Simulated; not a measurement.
# GeH2O (singlet): PBE, r2SCAN, PBE0, B3LYP, r2SCAN0 over a scan of the distance Ge1–O2, cc-pVDZ

Aim: run GeH2O (singlet) with these functionals over a scan of the distance Ge1–O2, and hold them against the top wave-function level at the same points.

Computed with an electronic-structure code, Gaussian basis. Level: cc-pVDZ, all electrons in the functionals.

Plan: PBE, r2SCAN, PBE0, B3LYP, r2SCAN0, at 1.587 Å; 1.791 Å; 2.004 Å; 2.451 Å; 3.260 Å; 4.722 Å.

12 further runs of the same task are left out: 12 for a known fault of the program. Runs told in other sessions of the task aren't counted.

### Step 1. What is computed

The geometry derives from a PBE0/def2-TZVP stationary point (not a proven minimum). One bond is set to the value named and the two fragments are kept rigid. No spin-orbit coupling is included. The filled d shell of Ge may be among the frozen orbitals whatever the setting's name suggests.

4 atoms, charge 0, spin multiplicity 1.

Atoms are counted from 1 here; the program's logs count them from 0.

Bond lengths: Ge1–O2 1.791 Å, Ge1–H3 1.599 Å, O2–H4 0.961 Å. Angles: O2–Ge1–H3 92.3°, Ge1–O2–H4 111.5°.

No dispersion term is added. B3LYP takes the VWN-RPA correlation.

The geometry shown and the zero of energy belong to the point 1.791 Å. The yardstick, RCCSDTQ, and other wave-function levels (R restricted, U unrestricted, valence and pair active spaces) come from earlier runs.

### Step 2. PBE, 1.587 Å

Contents of in.yaml:

```yaml
crystal:
  periodic: [false, false, false]
  atoms:
    - {symbol: Ge, position_ang: [0.000000, -0.040854, 0.298237]}
    - {symbol: O, position_ang: [0.000000, 0.133613, -1.279144]}
    - {symbol: H, position_ang: [0.000000, 1.540073, 0.538651]}
    - {symbol: H, position_ang: [0.000000, -0.716687, -1.727576]}
basis:
  gaussian: {orbitals: cc-pVDZ}
hamiltonian: {xc: {name: PBE}}
output: {orbitals: {seedname: orbitals}}
```

On the command line:

```console
dft run in.yaml --threads 1 --pin off --events-out ev --progress --plain --max-ram 4096MiB --backend cpu
```

Log:

```text
Functional definition: PBE
  name "PBE"
  cite "Perdew, Burke & Ernzerhof, Phys. Rev. Lett. 77, 3865 (1996) doi:10.1103/PhysRevLett.77.3865"
  parent pbe
  parameter kappa = 0.804
  parameter beta = 0.06672455060314922
  exchange = pbe_x(kappa = kappa, mu = beta*pi^2/3)
  correlation = pbe_c(beta = beta)
626 factors; their error is unknown
mean field evaluation 1: about -58579.3860 eV, gradient 5.6e1 eV
mean field evaluation 2: about -58530.2084 eV, gradient 1.5e2 eV
mean field evaluation 4: about -58584.8213 eV, gradient 6.8e0 eV
mean field evaluation 8: about -58584.9977 eV, gradient 8.7e-2 eV
mean field -58584.99775958 eV, -2152.9589573269 hartree, gradient 6.3e-5 eV, S^2 0.000000; 0 other end points of the search recorded, 0 dependent functions left out
reference -58584.99778561 eV, -2152.9589582833 hartree; 21, 21 occupied and 30, 30 virtual orbitals, 626 factors
Total energy: -58584.99778561 eV, -2152.9589582833 hartree
```

Wall time 0.48 s (1 thread of AMD EPYC 7R13, shared host).

### Step 3. PBE, 1.791 Å

Contents of in.yaml:

```yaml
crystal:
  periodic: [false, false, false]
  atoms:
    - {symbol: Ge, position_ang: [0.000000, -0.045054, 0.336205]}
    - {symbol: O, position_ang: [0.000000, 0.151798, -1.443563]}
    - {symbol: H, position_ang: [0.000000, 1.535873, 0.576619]}
    - {symbol: H, position_ang: [0.000000, -0.698502, -1.891995]}
basis:
  gaussian: {orbitals: cc-pVDZ}
hamiltonian: {xc: {name: PBE}}
output: {orbitals: {seedname: orbitals}}
```

Launched as before.

Log, shortened:

```text
Functional definition: PBE
  name "PBE"
  cite "Perdew, Burke & Ernzerhof, Phys. Rev. Lett. 77, 3865 (1996) doi:10.1103/PhysRevLett.77.3865"
  parent pbe
[...]
626 factors; their error is unknown
[...]
mean field -58585.96077029 eV, -2152.9943473178 hartree, gradient 1.6e-5 eV, S^2 0.000000; 0 other end points of the search recorded, 0 dependent functions left out
reference -58585.96079634 eV, -2152.9943482749 hartree; 21, 21 occupied and 30, 30 virtual orbitals, 626 factors
Total energy: -58585.96079634 eV, -2152.9943482749 hartree
```

Run time: 0.51 s. Hardware: 1 thread of AMD EPYC 7R13, shared host.

### Step 4. PBE, 2.004 Å

Contents of in.yaml:

```yaml
crystal:
  periodic: [false, false, false]
  atoms:
    - {symbol: Ge, position_ang: [0.000000, -0.049455, 0.375994]}
    - {symbol: O, position_ang: [0.000000, 0.170855, -1.615860]}
    - {symbol: H, position_ang: [0.000000, 1.531472, 0.616408]}
    - {symbol: H, position_ang: [0.000000, -0.679445, -2.064292]}
basis:
  gaussian: {orbitals: cc-pVDZ}
hamiltonian: {xc: {name: PBE}}
output: {orbitals: {seedname: orbitals}}
```

The command is unchanged.

Log, shortened:

```text
Functional definition: PBE
  name "PBE"
  cite "Perdew, Burke & Ernzerhof, Phys. Rev. Lett. 77, 3865 (1996) doi:10.1103/PhysRevLett.77.3865"
  parent pbe
[...]
626 factors; their error is unknown
[...]
mean field -58585.72401571 eV, -2152.9856467473 hartree, gradient 3.0e-5 eV, S^2 0.000000; 0 other end points of the search recorded, 0 dependent functions left out
reference -58585.72404195 eV, -2152.9856477118 hartree; 21, 21 occupied and 30, 30 virtual orbitals, 626 factors
Total energy: -58585.72404195 eV, -2152.9856477118 hartree
```

Wall time 0.54 s (1 thread of AMD EPYC 7R13, shared host).

From 1.791 Å: +0.237 eV.

### Step 5. PBE, 2.451 Å

Contents of in.yaml:

```yaml
crystal:
  periodic: [false, false, false]
  atoms:
    - {symbol: Ge, position_ang: [0.000000, -0.058674, 0.459344]}
    - {symbol: O, position_ang: [0.000000, 0.210777, -1.976800]}
    - {symbol: H, position_ang: [0.000000, 1.522253, 0.699758]}
    - {symbol: H, position_ang: [0.000000, -0.639523, -2.425232]}
basis:
  gaussian: {orbitals: cc-pVDZ}
magnetization: {spin_polarized: true, initial_magnetization: 0}
hamiltonian: {xc: {name: PBE}}
output: {orbitals: {seedname: orbitals}}
```

Launched as before.

Log, shortened:

```text
Functional definition: PBE
  name "PBE"
  cite "Perdew, Burke & Ernzerhof, Phys. Rev. Lett. 77, 3865 (1996) doi:10.1103/PhysRevLett.77.3865"
  parent pbe
[...]
626 factors; their error is unknown
[...]
mean field -58584.26443725 eV, -2152.9320082284 hartree, gradient 8.1e-6 eV, S^2 0.000000; 3 other end points of the search recorded, 0 dependent functions left out
reference -58584.26446406 eV, -2152.9320092134 hartree; 21, 21 occupied and 30, 30 virtual orbitals, 626 factors
Total energy: -58584.26446406 eV, -2152.9320092134 hartree
```

Run time: 1.9 s. Hardware: 1 thread of AMD EPYC 7R13, shared host.

From the report: ⟨S²⟩ of the determinant 0.000 (pure singlet: 0.00).

From 1.791 Å: +1.696 eV.

### Step 6. PBE, 3.260 Å

Contents of in.yaml:

```yaml
crystal:
  periodic: [false, false, false]
  atoms:
    - {symbol: Ge, position_ang: [0.000000, -0.075359, 0.610197]}
    - {symbol: O, position_ang: [0.000000, 0.283030, -2.630044]}
    - {symbol: H, position_ang: [0.000000, 1.505568, 0.850611]}
    - {symbol: H, position_ang: [0.000000, -0.567270, -3.078476]}
basis:
  gaussian: {orbitals: cc-pVDZ}
magnetization: {spin_polarized: true, initial_magnetization: 0}
hamiltonian: {xc: {name: PBE}}
output: {orbitals: {seedname: orbitals}}
```

Same command.

Log, shortened:

```text
Functional definition: PBE
  name "PBE"
  cite "Perdew, Burke & Ernzerhof, Phys. Rev. Lett. 77, 3865 (1996) doi:10.1103/PhysRevLett.77.3865"
  parent pbe
[...]
626 factors; their error is unknown
[...]
mean field -58582.33524563 eV, -2152.8611117440 hartree, gradient 1.2e-5 eV, S^2 0.423518; 14 other end points of the search recorded, 0 dependent functions left out
reference -58582.33527449 eV, -2152.8611128046 hartree; 21, 21 occupied and 30, 30 virtual orbitals, 626 factors
Total energy: -58582.33527449 eV, -2152.8611128046 hartree
```

Wall time 8.5 s (1 thread of AMD EPYC 7R13, shared host).

From the report: ⟨S²⟩ of the determinant 0.424 (pure singlet: 0.00).

From 1.791 Å: +3.626 eV.

### Step 7. PBE, 4.722 Å

Contents of in.yaml:

```yaml
crystal:
  periodic: [false, false, false]
  atoms:
    - {symbol: Ge, position_ang: [0.000000, -0.105511, 0.882812]}
    - {symbol: O, position_ang: [0.000000, 0.413602, -3.810567]}
    - {symbol: H, position_ang: [0.000000, 1.475416, 1.123226]}
    - {symbol: H, position_ang: [0.000000, -0.436698, -4.258999]}
basis:
  gaussian: {orbitals: cc-pVDZ}
magnetization: {spin_polarized: true, initial_magnetization: 0}
hamiltonian: {xc: {name: PBE}}
output: {orbitals: {seedname: orbitals}}
```

Launched as before.

Log, shortened:

```text
Functional definition: PBE
  name "PBE"
  cite "Perdew, Burke & Ernzerhof, Phys. Rev. Lett. 77, 3865 (1996) doi:10.1103/PhysRevLett.77.3865"
  parent pbe
[...]
626 factors; their error is unknown
[...]
mean field -58581.42924298 eV, -2152.8278167607 hartree, gradient 4.8e-7 eV, S^2 0.853134; 17 other end points of the search recorded, 0 dependent functions left out
reference -58581.42927605 eV, -2152.8278179760 hartree; 21, 21 occupied and 30, 30 virtual orbitals, 626 factors
Total energy: -58581.42927605 eV, -2152.8278179760 hartree
```

It took 17 s on 1 thread of AMD EPYC 7R13, shared host.

From the report: ⟨S²⟩ of the determinant 0.853 (pure singlet: 0.00). The determinant of PBE (⟨S²⟩ 0.85) is far from a pure spin state, so its energy mixes those of several spin states; that is harmless only where they are near-degenerate.

From 1.791 Å: +4.532 eV.

### Step 8. r2SCAN, 1.587 Å

Contents of in.yaml:

```yaml
crystal:
  periodic: [false, false, false]
  atoms:
    - {symbol: Ge, position_ang: [0.000000, -0.040854, 0.298237]}
    - {symbol: O, position_ang: [0.000000, 0.133613, -1.279144]}
    - {symbol: H, position_ang: [0.000000, 1.540073, 0.538651]}
    - {symbol: H, position_ang: [0.000000, -0.716687, -1.727576]}
basis:
  gaussian: {orbitals: cc-pVDZ}
hamiltonian: {xc: {name: r2SCAN}}
output: {forces: true}
```

Launched as before.

Log, shortened:

```text
Functional definition: r2SCAN
  name "r2SCAN"
  cite "Furness, Kaplan, Ning, Perdew & Sun, J. Phys. Chem. Lett. 11, 8208 (2020) doi:10.1021/acs.jpclett.0c02405"
  cite "Furness, Kaplan, Ning, Perdew & Sun, J. Phys. Chem. Lett. 11, 9248 (2020) doi:10.1021/acs.jpclett.0c03077"
  parent r2scan
[...]
626 factors; their error is unknown
[...]
Total energy: -58594.46115687 eV, -2153.3067307627 hartree
Atom 0 at     0.000000    -0.040854     0.298237 Å, force    -0.000000    -0.741942     9.208768 eV/Å
Atom 1 at     0.000000     0.133613    -1.279144 Å, force     0.000000     0.847798    -8.903086 eV/Å
Atom 2 at     0.000000     1.540073     0.538651 Å, force    -0.000000     0.125309     0.225025 eV/Å
Atom 3 at     0.000000    -0.716687    -1.727576 Å, force    -0.000000    -0.231164    -0.530707 eV/Å
Dipole moment:    -0.000000    -0.301557    -0.211867 e Å
```

Wall time 1.4 s (1 thread of AMD EPYC 7R13, shared host).

### Step 9. r2SCAN, 1.791 Å

Contents of in.yaml:

```yaml
crystal:
  periodic: [false, false, false]
  atoms:
    - {symbol: Ge, position_ang: [0.000000, -0.045054, 0.336205]}
    - {symbol: O, position_ang: [0.000000, 0.151798, -1.443563]}
    - {symbol: H, position_ang: [0.000000, 1.535873, 0.576619]}
    - {symbol: H, position_ang: [0.000000, -0.698502, -1.891995]}
basis:
  gaussian: {orbitals: cc-pVDZ}
hamiltonian: {xc: {name: r2SCAN}}
```

Launched as before.

Log, shortened:

```text
Functional definition: r2SCAN
  name "r2SCAN"
  cite "Furness, Kaplan, Ning, Perdew & Sun, J. Phys. Chem. Lett. 11, 8208 (2020) doi:10.1021/acs.jpclett.0c02405"
  cite "Furness, Kaplan, Ning, Perdew & Sun, J. Phys. Chem. Lett. 11, 9248 (2020) doi:10.1021/acs.jpclett.0c03077"
  parent r2scan
[...]
626 factors; their error is unknown
[...]
mean field -58595.31986813 eV, -2153.3382878193 hartree, gradient 4.6e-5 eV, S^2 0.000000; 0 other end points of the search recorded, 0 dependent functions left out
reference -58595.31987562 eV, -2153.3382880946 hartree; 21, 21 occupied and 30, 30 virtual orbitals, 626 factors
Total energy: -58595.31987562 eV, -2153.3382880946 hartree
```

Run time: 1.2 s. Hardware: 1 thread of AMD EPYC 7R13, shared host.

### Step 10. r2SCAN, 2.004 Å

Contents of in.yaml:

```yaml
crystal:
  periodic: [false, false, false]
  atoms:
    - {symbol: Ge, position_ang: [0.000000, -0.049455, 0.375994]}
    - {symbol: O, position_ang: [0.000000, 0.170855, -1.615860]}
    - {symbol: H, position_ang: [0.000000, 1.531472, 0.616408]}
    - {symbol: H, position_ang: [0.000000, -0.679445, -2.064292]}
basis:
  gaussian: {orbitals: cc-pVDZ}
hamiltonian: {xc: {name: r2SCAN}}
output: {forces: true}
```

Same command.

Log, shortened:

```text
Functional definition: r2SCAN
  name "r2SCAN"
  cite "Furness, Kaplan, Ning, Perdew & Sun, J. Phys. Chem. Lett. 11, 8208 (2020) doi:10.1021/acs.jpclett.0c02405"
  cite "Furness, Kaplan, Ning, Perdew & Sun, J. Phys. Chem. Lett. 11, 9248 (2020) doi:10.1021/acs.jpclett.0c03077"
  parent r2scan
[...]
626 factors; their error is unknown
[...]
Total energy: -58594.98827126 eV, -2153.3261018593 hartree
Atom 0 at     0.000000    -0.049455     0.375994 Å, force     0.000000     0.026402    -2.785678 eV/Å
Atom 1 at     0.000000     0.170855    -1.615860 Å, force     0.000000     0.601432     2.862404 eV/Å
Atom 2 at     0.000000     1.531472     0.616408 Å, force    -0.000000     0.011808    -0.141647 eV/Å
Atom 3 at     0.000000    -0.679445    -2.064292 Å, force    -0.000000    -0.639641     0.064921 eV/Å
Dipole moment:     0.000000    -0.290544     0.157230 e Å
```

Wall time 1.3 s (1 thread of AMD EPYC 7R13, shared host).

From 1.791 Å: +0.332 eV.

### Step 11. r2SCAN, 2.451 Å

Contents of in.yaml:

```yaml
crystal:
  periodic: [false, false, false]
  atoms:
    - {symbol: Ge, position_ang: [0.000000, -0.058674, 0.459344]}
    - {symbol: O, position_ang: [0.000000, 0.210777, -1.976800]}
    - {symbol: H, position_ang: [0.000000, 1.522253, 0.699758]}
    - {symbol: H, position_ang: [0.000000, -0.639523, -2.425232]}
basis:
  gaussian: {orbitals: cc-pVDZ}
magnetization: {spin_polarized: true, initial_magnetization: 0}
hamiltonian: {xc: {name: r2SCAN}}
output: {forces: true}
```

Launched as before.

Log, shortened:

```text
Functional definition: r2SCAN
  name "r2SCAN"
  cite "Furness, Kaplan, Ning, Perdew & Sun, J. Phys. Chem. Lett. 11, 8208 (2020) doi:10.1021/acs.jpclett.0c02405"
  cite "Furness, Kaplan, Ning, Perdew & Sun, J. Phys. Chem. Lett. 11, 9248 (2020) doi:10.1021/acs.jpclett.0c03077"
  parent r2scan
[...]
626 factors; their error is unknown
[...]
Total energy: -58593.37638318 eV, -2153.2668660647 hartree
Atom 0 at     0.000000    -0.058674     0.459344 Å, force    -0.000000     0.024462    -3.400198 eV/Å
Atom 1 at     0.000000     0.210777    -1.976800 Å, force    -0.000000     0.832301     3.449229 eV/Å
Atom 2 at     0.000000     1.522253     0.699758 Å, force     0.000000     0.012670    -0.219492 eV/Å
Atom 3 at     0.000000    -0.639523    -2.425232 Å, force     0.000000    -0.869433     0.170460 eV/Å
Dipole moment:     0.000000    -0.296073     0.463343 e Å
```

Run time: 3.2 s. Hardware: 1 thread of AMD EPYC 7R13, shared host.

From the report: ⟨S²⟩ of the determinant 0.000 (pure singlet: 0.00).

From 1.791 Å: +1.943 eV.

### Step 12. r2SCAN, 3.260 Å

Contents of in.yaml:

```yaml
crystal:
  periodic: [false, false, false]
  atoms:
    - {symbol: Ge, position_ang: [0.000000, -0.075359, 0.610197]}
    - {symbol: O, position_ang: [0.000000, 0.283030, -2.630044]}
    - {symbol: H, position_ang: [0.000000, 1.505568, 0.850611]}
    - {symbol: H, position_ang: [0.000000, -0.567270, -3.078476]}
basis:
  gaussian: {orbitals: cc-pVDZ}
magnetization: {spin_polarized: true, initial_magnetization: 0}
hamiltonian: {xc: {name: r2SCAN}}
```

Same command.

Log, shortened:

```text
Functional definition: r2SCAN
  name "r2SCAN"
  cite "Furness, Kaplan, Ning, Perdew & Sun, J. Phys. Chem. Lett. 11, 8208 (2020) doi:10.1021/acs.jpclett.0c02405"
  cite "Furness, Kaplan, Ning, Perdew & Sun, J. Phys. Chem. Lett. 11, 9248 (2020) doi:10.1021/acs.jpclett.0c03077"
  parent r2scan
[...]
626 factors; their error is unknown
[...]
mean field -58591.45376122 eV, -2153.1962110110 hartree, gradient 4.0e-6 eV, S^2 0.680236; 23 other end points of the search recorded, 0 dependent functions left out
reference -58591.45377090 eV, -2153.1962113667 hartree; 21, 21 occupied and 30, 30 virtual orbitals, 626 factors
Total energy: -58591.45377090 eV, -2153.1962113667 hartree
```

It took 53 s on 1 thread of AMD EPYC 7R13, shared host.

From the report: ⟨S²⟩ of the determinant 0.680 (pure singlet: 0.00). The determinant of r2SCAN (⟨S²⟩ 0.68) is far from a pure spin state, so its energy mixes those of several spin states; that is harmless only where they are near-degenerate.

From 1.791 Å: +3.866 eV.

### Step 13. r2SCAN, 4.722 Å

Contents of in.yaml:

```yaml
crystal:
  periodic: [false, false, false]
  atoms:
    - {symbol: Ge, position_ang: [0.000000, -0.105511, 0.882812]}
    - {symbol: O, position_ang: [0.000000, 0.413602, -3.810567]}
    - {symbol: H, position_ang: [0.000000, 1.475416, 1.123226]}
    - {symbol: H, position_ang: [0.000000, -0.436698, -4.258999]}
basis:
  gaussian: {orbitals: cc-pVDZ}
magnetization: {spin_polarized: true, initial_magnetization: 0}
hamiltonian: {xc: {name: r2SCAN}}
output: {forces: true}
```

The command is unchanged.

Log:

```text
Functional definition: r2SCAN
  name "r2SCAN"
  cite "Furness, Kaplan, Ning, Perdew & Sun, J. Phys. Chem. Lett. 11, 8208 (2020) doi:10.1021/acs.jpclett.0c02405"
  cite "Furness, Kaplan, Ning, Perdew & Sun, J. Phys. Chem. Lett. 11, 9248 (2020) doi:10.1021/acs.jpclett.0c03077"
  parent r2scan
  parameter k0 = 0.174
  parameter k1 = 0.065
  parameter a1 = 4.9479
  exchange = r2scan_x(k0 = k0, k1 = k1, a1 = a1)
  correlation = r2scan_c
626 factors; their error is unknown
mean field evaluation 1: about -58577.7634 eV, gradient 4.7e1 eV
mean field evaluation 2: about -58264.3548 eV, gradient 1.1e2 eV
mean field evaluation 4: about -58477.6790 eV, gradient 7.0e1 eV
mean field evaluation 8: about -58582.3095 eV, gradient 3.1e1 eV
mean field evaluation 16: about -58589.8610 eV, gradient 6.0e-2 eV
mean field evaluation 32: about -58590.9227 eV, gradient 5.3e-1 eV
mean field evaluation 64: about -58590.9253 eV, gradient 5.8e-3 eV
mean field evaluation 96: about -58590.9251 eV, gradient 9.9e-3 eV
mean field evaluation 128: about -58264.9056 eV, gradient 1.1e2 eV
mean field evaluation 160: about -58589.8026 eV, gradient 4.7e-2 eV
mean field evaluation 192: about -58590.9132 eV, gradient 1.1e-1 eV
mean field evaluation 224: about -58590.3181 eV, gradient 9.1e0 eV
mean field evaluation 256: about -58590.9243 eV, gradient 2.8e-1 eV
mean field evaluation 288: about -58590.9249 eV, gradient 2.4e-2 eV
mean field evaluation 320: about -58590.8207 eV, gradient 2.8e0 eV
mean field evaluation 352: about -58590.9133 eV, gradient 1.1e-2 eV
mean field evaluation 384: about -58590.8943 eV, gradient 4.9e-1 eV
mean field -58590.92542411 eV, -2153.1767949803 hartree, gradient 8.7e-12 eV, S^2 0.950391; 26 other end points of the search recorded, 0 dependent functions left out
the calculation of the forces begins
reference -58590.92543481 eV, -2153.1767953735 hartree; 21, 21 occupied and 30, 30 virtual orbitals, 626 factors
WARN: the results are in doubt because the forces break the atoms' symmetry
Total energy: -58590.92543481 eV, -2153.1767953735 hartree
Atom 0 at     0.000000    -0.105511     0.882812 Å, force    -0.003054    -0.028657    -0.082195 eV/Å
Atom 1 at     0.000000     0.413602    -3.810567 Å, force    -0.006609     0.850457     0.504707 eV/Å
Atom 2 at     0.000000     1.475416     1.123226 Å, force     0.003468     0.030848    -0.000981 eV/Å
Atom 3 at     0.000000    -0.436698    -4.258999 Å, force     0.006195    -0.852648    -0.421532 eV/Å
Dipole moment:    -0.000211    -0.313751     0.070260 e Å
In doubt: the forces break the atoms' symmetry
```

Run time: 83 s. Hardware: 1 thread of AMD EPYC 7R13, shared host.

From the report: ⟨S²⟩ of the determinant 0.950 (pure singlet: 0.00). The determinant of r2SCAN (⟨S²⟩ 0.95) is far from a pure spin state, so its energy mixes those of several spin states; that is harmless only where they are near-degenerate. Mind the lines of doubt at the end of the log.

From 1.791 Å: +4.394 eV.

### Step 14. PBE0, 1.587 Å

Contents of in.yaml:

```yaml
crystal:
  periodic: [false, false, false]
  atoms:
    - {symbol: Ge, position_ang: [0.000000, -0.040854, 0.298237]}
    - {symbol: O, position_ang: [0.000000, 0.133613, -1.279144]}
    - {symbol: H, position_ang: [0.000000, 1.540073, 0.538651]}
    - {symbol: H, position_ang: [0.000000, -0.716687, -1.727576]}
basis:
  gaussian: {orbitals: cc-pVDZ}
hamiltonian: {xc: {name: PBE0}}
output: {forces: true, orbitals: {seedname: orbitals}}
```

Launched as before.

Log, shortened:

```text
Functional definition: PBE0
  name "PBE0"
  cite "Adamo & Barone, J. Chem. Phys. 110, 6158 (1999) doi:10.1063/1.478522"
  cite "Perdew, Burke & Ernzerhof, Phys. Rev. Lett. 77, 3865 (1996) doi:10.1103/PhysRevLett.77.3865"
  parent pbe
[...]
545 factors; integrals over basis functions are off by at most 1.4e-3 eV
[...]
Total energy: -58586.48184443 eV, -2153.0134964390 hartree
Atom 0 at     0.000000    -0.040854     0.298237 Å, force     0.000000    -0.725418     9.148383 eV/Å
Atom 1 at     0.000000     0.133613    -1.279144 Å, force     0.000000     0.668483    -8.937503 eV/Å
Atom 2 at     0.000000     1.540073     0.538651 Å, force    -0.000000     0.135745     0.245758 eV/Å
Atom 3 at     0.000000    -0.716687    -1.727576 Å, force     0.000000    -0.078809    -0.456638 eV/Å
Dipole moment:    -0.000000    -0.302432    -0.192393 e Å
```

Run time: 1.1 s. Hardware: 1 thread of AMD EPYC 7R13, shared host.

### Step 15. PBE0, 1.791 Å

Contents of in.yaml:

```yaml
crystal:
  periodic: [false, false, false]
  atoms:
    - {symbol: Ge, position_ang: [0.000000, -0.045054, 0.336205]}
    - {symbol: O, position_ang: [0.000000, 0.151798, -1.443563]}
    - {symbol: H, position_ang: [0.000000, 1.535873, 0.576619]}
    - {symbol: H, position_ang: [0.000000, -0.698502, -1.891995]}
basis:
  gaussian: {orbitals: cc-pVDZ}
hamiltonian: {xc: {name: PBE0}}
output: {orbitals: {seedname: orbitals}}
```

Same command.

Log, shortened:

```text
Functional definition: PBE0
  name "PBE0"
  cite "Adamo & Barone, J. Chem. Phys. 110, 6158 (1999) doi:10.1063/1.478522"
  cite "Perdew, Burke & Ernzerhof, Phys. Rev. Lett. 77, 3865 (1996) doi:10.1103/PhysRevLett.77.3865"
  parent pbe
[...]
542 factors; integrals over basis functions are off by at most 1.4e-3 eV
[...]
mean field -58587.32651678 eV, -2153.0445375754 hartree, gradient 2.2e-5 eV, S^2 0.000000; 0 other end points of the search recorded, 0 dependent functions left out
reference -58587.32653615 eV, -2153.0445382874 hartree; 21, 21 occupied and 30, 30 virtual orbitals, 542 factors
Total energy: -58587.32653615 eV, -2153.0445382874 hartree
```

Wall time 0.91 s (1 thread of AMD EPYC 7R13, shared host).

[end of part 1 of 3]
